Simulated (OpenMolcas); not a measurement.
# Pd³⁺ among point charges: CASSCF and CASPT2 levels and susceptibility

Aim: the splitting of the states of Pd³⁺ in the field of 4 point charges, its lowest levels with spin-orbit coupling and its magnetic susceptibility.

The numbers are computed with OpenMolcas 26.06 (state-averaged CASSCF and CASPT2, spin-orbit coupling by RASSI with atomic mean-field integrals), except any that are marked as measured or tabulated.

## (1) The atom as given

| Item | Value |
| --- | --- |
| Species | Pd³⁺ (palladium, Z = 46, 43 electrons) |
| Basis | ANO-RCC-VTZP [7s6p4d2f1g], 68 functions |
| Scalar Hamiltonian | DKH2, point nucleus |
| Inactive shells | 1s 2s 2p 3s 3p 3d 4s 4p |
| Active space | 7 electrons in 5 orbitals (4d) |
| Some configurations of this space | 4d7 |
| Orbitals | optimised for each spin and parity, averaged over all roots |

Outer shells as boxes (Hund's rule):

4d7
```
4d [↑↓][↑↓][↑ ][↑ ][↑ ]
```

The ion sits among 4 point charges of -1.25 e arranged as a tetrahedron (Td), 1.98 Å from the ion.

The work runs as a chain of OpenMolcas steps in one folder; each step below is one input file. Labels, J, g values, rates, χT and fits are worked out afterwards by a script from the matrices that RASSI stores.

## (2) GATEWAY and SEWARD: basis and integrals

a.inp reads:

```
&GATEWAY
Coord
1

Pd 0.0 0.0 0.0
Basis=ANO-RCC-VTZP
Group=NoSym
NoMove
AngMom=0.0 0.0 0.0
AMFI
XField
4 Angstrom 0
1.143154 1.143154 1.143154 -1.250000
1.143154 -1.143154 -1.143154 -1.250000
-1.143154 1.143154 -1.143154 -1.250000
-1.143154 -1.143154 1.143154 -1.250000
&SEWARD
```

On the command line:

```
> OMP_NUM_THREADS=1 MOLCAS_MEM=1689 MOLCAS_PROJECT=a pymolcas a.inp > a.log
```

The log of the run:

```text
Basis set label: PD.ANO-RCC...7S6P4D2F1G.

      Electronic valence basis set:
      ------------------
      Associated Effective Charge  46.000000 au
      Associated Actual Charge     46.000000 au
      Nuclear Model: Point charge

      Shell  nPrim  nBasis  Cartesian Spherical Contaminant
         s      21       7        X
         p      18       6        X
         d      13       4                 X
         f       6       2                 X
         g       4       1                 X
                  Relativistic Douglas-Kroll-Hess integrals:
                    - DKH order of Hamiltonian: 2
                    - DKH order of Properties : 0
                  Atomic mean-field integrals
```

## (3) Reference wave functions, quartets, 10 roots

a.inp reads:

```
&RASSCF
FileOrb=start.orb
Symmetry=1
Spin=4
nActEl=7 0 0
Inactive=18
Ras2=5
CIRoot=10 10 1
SDav=10
CIMx=300
Iter=120 100
PrWF=0.3
OrbListing=Nothing
MaxOrb=0
>>> COPY $Project.JobIph JOB001
```

start.orb holds the contracted functions of the basis, ordered by shell, or the orbitals of the step before.

The log of the run, cut to the lines that bear on the results:

```text
[...]
      Number of active orbitals                  5
[...]
      Spin quantum number                      1.5
[...]
      Active orbitals                            5
[...]
      Number of CSFs                            10
      Number of root(s) required                10
[...]
      Convergence after  8 iterations
[...]
      Natural orbitals and occupation numbers for root  1
      sym 1:   1.000000   1.000000   2.000000   1.000000   2.000000
      Natural orbitals and occupation numbers for root  2
      sym 1:   1.000000   1.737345   1.737345   1.262655   1.262655
      Natural orbitals and occupation numbers for root  3
      sym 1:   1.098862   1.000000   1.901138   1.098862   1.901138
::    RASSCF root number  1 Total energy:  -5043.91743789
::    RASSCF root number  2 Total energy:  -5043.90923907
::    RASSCF root number  3 Total energy:  -5043.90923907
[...]
::    RASSCF root number  7 Total energy:  -5043.90283423
::    RASSCF root number  8 Total energy:  -5043.83922892
::    RASSCF root number  9 Total energy:  -5043.83922892
::    RASSCF root number 10 Total energy:  -5043.83922892
```

## (4) CASSCF: doublets, 40 roots

a.inp reads:

```
&RASSCF
FileOrb=start.orb
Symmetry=1
Spin=2
nActEl=7 0 0
Inactive=18
Ras2=5
CIRoot=40 40 1
SDav=40
CIMx=300
Iter=120 100
PrWF=0.3
OrbListing=Nothing
MaxOrb=0
>>> COPY $Project.JobIph JOB002
```

On the command line:

```
> OMP_NUM_THREADS=1 MOLCAS_MEM=1689 MOLCAS_PROJECT=a pymolcas a.inp > a.log
```

The log of the run, cut to the lines that bear on the results:

```text
[...]
      Number of active orbitals                  5
[...]
      Spin quantum number                      0.5
[...]
      Active orbitals                            5
[...]
      Number of CSFs                            40
      Number of root(s) required                40
[...]
      Convergence after  7 iterations
[...]
      Natural orbitals and occupation numbers for root  1
      sym 1:   1.075885   1.187776   1.791012   1.183779   1.761549
      Natural orbitals and occupation numbers for root  2
      sym 1:   1.222408   1.110517   1.761549   1.114514   1.791012
      Natural orbitals and occupation numbers for root  3
      sym 1:   1.201505   1.246338   1.711852   1.207978   1.632326
::    RASSCF root number  1 Total energy:  -5043.83794585
::    RASSCF root number  2 Total energy:  -5043.83794585
::    RASSCF root number  3 Total energy:  -5043.83695649
[...]
::    RASSCF root number 27 Total energy:  -5043.79843317
::    RASSCF root number 28 Total energy:  -5043.79843317
::    RASSCF root number 29 Total energy:  -5043.74514686
::    RASSCF root number 30 Total energy:  -5043.74415065
```

## (5) RASSI: spin-orbit coupling between the states

a.inp reads:

```
&RASSI
NrOfJobIphs=2 10 40
1 2 3 4 5 6 7 8 9 10
1 2 3 4 5 6 7 8 9 10 11 12 13 14 15 16 17 18 19 20 21 22 23 24 25 26 27
28 29 30 31 32 33 34 35 36 37 38 39 40
IphNames
JOB001
JOB002
EJob
SpinOrbit
DIPRint=1.0
SOCoupling=1000.0
Subsets=2
Property=9
'ANGMOM' 1 'ANGMOM' 2 'ANGMOM' 3 'MLTPL  1' 1 'MLTPL  1' 2 'MLTPL  1' 3
'AMFI' 1 'AMFI' 2 'AMFI' 3
SOProperty=3
'ANGMOM' 1 'ANGMOM' 2 'ANGMOM' 3
```

The log of the run, cut to the lines that bear on the results:

```text
SPIN-FREE ENERGIES:
  (Shifted by EMIN (a.u.) =      -5043.9174378863)
 SF State       Relative EMIN(au)   Rel lowest level(eV)    D:o, cm**(-1)      L_eff
     1             0.0000000000        0.0000000000              0.0000         3.0
     2             0.0081988195        0.2231012443           1799.4329         3.0
     3             0.0081988195        0.2231012443           1799.4329         3.0
     4             0.0081988195        0.2231012443           1799.4329         3.0
     5             0.0146036567        0.3973857423           3205.1322         3.0
     6             0.0146036567        0.3973857423           3205.1322         3.0
     7             0.0146036567        0.3973857423           3205.1322         3.0
     8             0.0782089619        2.1281742696          17164.8831         1.0
     9             0.0782089619        2.1281742696          17164.8831         1.0
    10             0.0782089619        2.1281742696          17164.8831         1.0
[...]
Eigenvalues of complex Hamiltonian:
   -----------------------------------
  (Shifted by EMIN (a.u.) =      -5043.9174378863)
 SO State       Relative EMIN(au)   Rel lowest level(eV)    D:o, cm**(-1)     J-value
     1            -0.0083117468        0.0000000000              0.0000         3.5
     2            -0.0083117468        0.0000000000              0.0000         3.7
     3            -0.0083117468        0.0000000000              0.0000         3.5
     4            -0.0083117468        0.0000000000              0.0000         3.3
     5            -0.0022283226        0.1655384050           1335.1573         3.0
     6            -0.0022283226        0.1655384050           1335.1573         3.1
     7            -0.0022283226        0.1655384049           1335.1573         4.0
     8            -0.0022283226        0.1655384049           1335.1573         4.0
     9            -0.0002153583        0.2203139544           1776.9519         3.5
    10            -0.0002153583        0.2203139544           1776.9519         3.5
    11             0.0088055260        0.4657847225           3756.8071         2.8
[...]
```

Time for these steps: 13 s (1 thread, shared host).

States without spin-orbit coupling:

```
state  degeneracy  E (cm-1)  free-ion L (%)
  4A2           1         0         F (100)
  4T2           3      1799         F (100)
  4T1           3      3205         F (100)
  4T1           3     17165         P (100)
   2E           2     17446          G (91)
  2T1           3     17664          G (93)
  2A1           1     17890         G (100)
  2T2           3     18392          G (98)
  2T1           3     22244          H (59)
  2T2           3     22674          H (90)
   2E           2     23546          H (80)
  2T1           3     23707          H (58)
  2T1           3     23948          H (77)
  2T2           3     25438          D (89)
   2E           2     26119          D (79)
  2A2           1     37814         F (100)
  2T2           3     38032         F (100)
  2T1           3     38334          F (99)
   2E           2     59049         D (100)
  2T2           3     59238         D (100)
```

With spin-orbit coupling:

```tsv
E (cm-1)	Degeneracy	Label	2S+1	g
0.0	4	Γ8	4	
1335	4	Γ8	4	
1777	2	Γ6	4	3.87 3.87 3.87
3757	4	Γ8	4	
3822	2	Γ7	4	3.97 3.97 3.97
3874	2	Γ6	4	1.89 1.89 1.89
5474	4	Γ8	4	
6309	2	Γ7	4	1.98 1.98 1.98
7112	4	Γ8	4	
17716	4	Γ8	4	
17730	2	Γ6	2	3.75 3.75 3.75
17759	4	Γ8	4	
17902	2	Γ7	4	2.65 2.65 2.65
17966	4	Γ8	2	
18916	4	Γ8	2	
19681	2	Γ6	4	2.46 2.46 2.46
20657	4	Γ8	2	
20871	2	Γ6	2	1.80 1.80 1.80
21324	2	Γ7	2	2.54 2.54 2.54
23410	4	Γ8	2	
23698	2	Γ7	2	3.82 3.82 3.82
24285	4	Γ8	2	
24658	4	Γ8	2	
24699	2	Γ6	2	3.54 3.54 3.54
```

Principal g values are given for doublets only; a zero marks a field direction without first-order Zeeman splitting.

Powder χT (cm³ K/mol): 4.05 at 2 K, 4.05 at 5 K, 4.06 at 10 K, 4.07 at 20 K, 4.11 at 50 K, 4.17 at 100 K, 4.23 at 150 K, 4.29 at 200 K, 4.35 at 250 K, 4.41 at 300 K.

A ligand-field fit to the states below 45000 cm-1 gives 10Dq = -1735 cm-1, B = 996 cm-1 and C = 4020 cm-1 (C/B = 4.04), with a deviation of 27 cm-1.

Orbitals of the lowest block (energies include the constant potential of the surroundings):

```
shell     space  energy (hartree)  mean occupation  ⟨r²⟩ (bohr²)
   1s  inactive         -899.2695            2.000       0.00133
   2s  inactive         -134.5956            2.000        0.0224
   2p  inactive         -120.5289            6.000        0.0177
   3s  inactive          -25.7759            2.000         0.163
   3p  inactive          -21.0187            6.000         0.165
   3d  inactive          -13.4426           10.000         0.151
   4s  inactive           -4.0403            2.000          1.01
   4p  inactive           -2.5654            6.000          1.21
   4d      RAS2                              7.000          2.02
```

## (6) CASPT2: IPEA 0.25, imaginary shift 0.1 (closed shells correlated: 4s 4p)

a.inp reads:

```
>>> COPY JOB001 $Project.JobIph
&CASPT2
Multistate=10 1 2 3 4 5 6 7 8 9 10
NoMult
Frozen=14
IPEA=0.25
Imaginary=0.1
MaxIter=60
WThr=0.0 0.3 0.05
PrWF=0.5
NoMix
>>> COPY JOB002 $Project.JobIph
&CASPT2
Multistate=40 1 2 3 4 5 6 7 8 9 10 11 12 13 14 15 16 17 18 19 20 21 22
23 24 25 26 27 28 29 30 31 32 33 34 35 36 37 38 39 40
NoMult
Frozen=14
IPEA=0.25
Imaginary=0.1
MaxIter=60
WThr=0.0 0.3 0.05
PrWF=0.5
NoMix
```

The log of the run:

```text
Orbital specifications:
      -----------------------

      Symmetry species                           1
                                                 a
      Frozen orbitals                           14
      Inactive orbitals                          4
      Active orbitals                            5
      Secondary orbitals                        45
      Deleted orbitals                           0
      Number of basis functions                 68
Type of calculation                        SS-CASPT2
      Fock operator                              state-specific
      IPEA shift                                 0.25
      Real shift                                 0.00
      Imaginary shift                            0.10
      The input orbitals will be transformed to quasi-canonical
Reference energy:       -5043.9174378863
      E2 (Non-variational):      -0.4544629276
      Shift correction:          -0.0001268346
      E2 (Variational):          -0.4545897622
      Total energy:           -5044.3720276485
      Residual norm:              0.0000000480
      Reference weight:           0.93528
      Contributions to the CASPT2 correlation energy
      Active & Virtual Only:         -0.1605296793
      One Inactive Excited:          -0.2080099957
      Two Inactive Excited:          -0.0859232526
Reference energy:       -5043.9092390668
      E2 (Non-variational):      -0.4570283268
      Shift correction:          -0.0001315631
      E2 (Variational):          -0.4571598898
      Total energy:           -5044.3663989566
      Residual norm:              0.0000000415
      Reference weight:           0.93432
      Contributions to the CASPT2 correlation energy
      Active & Virtual Only:         -0.1622115844
      One Inactive Excited:          -0.2086350707
      Two Inactive Excited:          -0.0861816717
::    CASPT2 Root  1     Total energy:  -5044.37202765
::    CASPT2 Root  2     Total energy:  -5044.36639896
::    CASPT2 Root  3     Total energy:  -5044.36487549
::    CASPT2 Root  4     Total energy:  -5044.36647413
::    CASPT2 Root  5     Total energy:  -5044.35766618
::    CASPT2 Root  6     Total energy:  -5044.35775906
::    CASPT2 Root  7     Total energy:  -5044.35799643
::    CASPT2 Root  8     Total energy:  -5044.31161215
::    CASPT2 Root  9     Total energy:  -5044.31182179
::    CASPT2 Root 10     Total energy:  -5044.31169458
Orbital specifications:
      -----------------------

      Symmetry species                           1
                                                 a
      Frozen orbitals                           14
      Inactive orbitals                          4
      Active orbitals                            5
      Secondary orbitals                        45
      Deleted orbitals                           0
      Number of basis functions                 68
Type of calculation                        SS-CASPT2
      Fock operator                              state-specific
      IPEA shift                                 0.25
      Real shift                                 0.00
      Imaginary shift                            0.10
      The input orbitals will be transformed to quasi-canonical
Reference energy:       -5043.8379458494
      E2 (Non-variational):      -0.4648972148
      Shift correction:          -0.0001338575
      E2 (Variational):          -0.4650310724
      Total energy:           -5044.3029769217
      Residual norm:              0.0000000200
      Reference weight:           0.93293
      Contributions to the CASPT2 correlation energy
      Active & Virtual Only:         -0.1665565680
      One Inactive Excited:          -0.2110079163
      Two Inactive Excited:          -0.0873327306
Reference energy:       -5043.8379458494
      E2 (Non-variational):      -0.4653598538
      Shift correction:          -0.0001352494
      E2 (Variational):          -0.4654951032
      Total energy:           -5044.3034409525
      Residual norm:              0.0000000200
      Reference weight:           0.93273
      Contributions to the CASPT2 correlation energy
      Active & Virtual Only:         -0.1666537347
      One Inactive Excited:          -0.2113791428
      Two Inactive Excited:          -0.0873269763
::    CASPT2 Root  1     Total energy:  -5044.30297692
::    CASPT2 Root  2     Total energy:  -5044.30344095
::    CASPT2 Root  3     Total energy:  -5044.30245196
::    CASPT2 Root  4     Total energy:  -5044.30235794
::    CASPT2 Root  5     Total energy:  -5044.30236707
::    CASPT2 Root  6     Total energy:  -5044.30226255
::    CASPT2 Root  7     Total energy:  -5044.29960488
::    CASPT2 Root  8     Total energy:  -5044.29960542
::    CASPT2 Root  9     Total energy:  -5044.29961723
::    CASPT2 Root 10     Total energy:  -5044.28629600
::    CASPT2 Root 11     Total energy:  -5044.28633625
::    CASPT2 Root 12     Total energy:  -5044.28589051
::    CASPT2 Root 13     Total energy:  -5044.28215106
::    CASPT2 Root 14     Total energy:  -5044.28216288
::    CASPT2 Root 15     Total energy:  -5044.28201279
::    CASPT2 Root 16     Total energy:  -5044.27896661
::    CASPT2 Root 17     Total energy:  -5044.27873659
::    CASPT2 Root 18     Total energy:  -5044.28028292
::    CASPT2 Root 19     Total energy:  -5044.28034151
::    CASPT2 Root 20     Total energy:  -5044.28023421
::    CASPT2 Root 21     Total energy:  -5044.27649534
::    CASPT2 Root 22     Total energy:  -5044.27656737
::    CASPT2 Root 23     Total energy:  -5044.27650501
::    CASPT2 Root 24     Total energy:  -5044.27266382
::    CASPT2 Root 25     Total energy:  -5044.27317311
::    CASPT2 Root 26     Total energy:  -5044.27291166
::    CASPT2 Root 27     Total energy:  -5044.26699575
::    CASPT2 Root 28     Total energy:  -5044.26731937
::    CASPT2 Root 29     Total energy:  -5044.23175368
::    CASPT2 Root 30     Total energy:  -5044.23032615
```

This run: 14 s of run time, 1 thread, shared host.

SS-CASPT2: lowest energy less the reference's lowest, -0.4546 hartree; reference weights 0.926 to 0.935.

Spin-free states, with their symmetry labels:

```
state  degeneracy  E (cm-1)  free-ion L (%)
  4A2           1         0         F (100)
  4T2           3      1341         F (100)
  4T1           3      3121         F (100)
  4T1           3     13238         P (100)
   2E           2     15104          G (91)
  2T1           3     15283          G (93)
  2A1           1     15312         G (100)
  2T2           3     15894          G (98)
  2T1           3     18843          H (59)
  2T2           3     19735          H (90)
  2T1           3     20135          H (58)
   2E           2     20450          H (80)
  2T1           3     20961          H (77)
  2T2           3     21752          D (89)
   2E           2     23016          D (79)
  2A2           1     30787         F (100)
  2T2           3     31096         F (100)
  2T1           3     31449          F (99)
   2E           2     49551         D (100)
  2T2           3     49806         D (100)
```

With spin-orbit coupling:

| E (cm-1) | Degeneracy | Label | 2S+1 | g |
| --- | --- | --- | --- | --- |
| 0 | 4 | Γ8 | 4 |  |
| 1150 | 4 | Γ8 | 4 |  |
| 1680 | 2 | Γ6 | 4 | 3.39 3.39 3.39 |
| 3600 | 2 | Γ7 | 4 | 3.92 3.92 3.92 |
| 3760 | 2 | Γ6 | 4 | 1.42 1.42 1.42 |
| 3770 | 4 | Γ8 | 4 |  |
| 5390 | 4 | Γ8 | 4 |  |
| 6320 | 2 | Γ7 | 4 | 1.93 1.93 1.93 |
| 7060 | 4 | Γ8 | 4 |  |
| 14140 | 4 | Γ8 | 4 |  |
| 14150 | 4 | Γ8 | 4 |  |
| 14180 | 2 | Γ7 | 4 | 2.65 2.65 2.65 |
| 15460 | 2 | Γ6 | 2 | 3.79 3.79 3.79 |
| 15680 | 4 | Γ8 | 2 |  |
| 16030 | 2 | Γ6 | 4 | 2.56 2.56 2.56 |
| 16590 | 4 | Γ8 | 2 |  |
| 18410 | 4 | Γ8 | 2 |  |
| 18550 | 2 | Γ6 | 2 | 1.93 1.93 1.93 |
| 19000 | 2 | Γ7 | 2 | 2.53 2.53 2.53 |
| 20260 | 4 | Γ8 | 2 |  |
| 20970 | 2 | Γ7 | 2 | 3.83 3.83 3.83 |
| 21260 | 4 | Γ8 | 2 |  |
| 21590 | 2 | Γ6 | 2 | 3.41 3.41 3.41 |
| 21650 | 4 | Γ8 | 2 |  |

Powder χT (cm³ K/mol): 4.10 at 2 K, 4.10 at 5 K, 4.11 at 10 K, 4.12 at 20 K, 4.17 at 50 K, 4.24 at 100 K, 4.31 at 150 K, 4.39 at 200 K, 4.46 at 250 K, 4.53 at 300 K.

## (7) The methods side by side

A. CASSCF
B. SS-CASPT2, IPEA 0.25, imaginary shift 0.1 (closed shells correlated: 4s 4p)

```
method  ground state  first state of that spin (cm-1)  first gap with spin-orbit (cm-1)  χT at 300 K
     A           4A2                         4T2 1799                            1335.2         4.41
     B           4A2                         4T2 1341                            1151.0         4.53
```

## (8) Outcome

| quantity | value |
| --- | --- |
| method | SS-CASPT2, IPEA 0.25, imaginary shift 0.1 (closed shells correlated: 4s 4p) |
| spin-free ground state | 4A2, 1-fold in its orbital part |
| first state of the same spin within the active space | 4T2 at 1340 cm⁻¹ |
| lowest level | 4-fold Γ8 |
| next level | 1151.0 cm⁻¹ |
| χT at 300 K | 4.53 cm³ K/mol |
| effective moment at 300 K | 6.02 μB |

Cost by method:

```
                                              method  time of its own steps  time with the reference
                                           A. CASSCF                   13 s                     13 s
B. SS-CASPT2, IPEA 0.25, imaginary shift 0.1, +4s 4p                   14 s                     26 s
```

Times are of one thread on a shared host.

**Reading.** The spin-free ground state (4A2) comes to 100 % from free-ion F terms and keeps the highest spin of the shell. χT at 300 K is 4.53, against 1.88 cm³ K/mol for the spin alone, so orbital moment adds to it. CASPT2 does not keep the components of a term degenerate, and the means are used. The field of point charges can differ much from that of real complexes. Point charges carry no covalency, so the field is a model and not that of real ligands.

Cost: of two timed runs behind this, the shorter took 13 s of wall time and the longer 14 s, on one thread (processor not recorded).
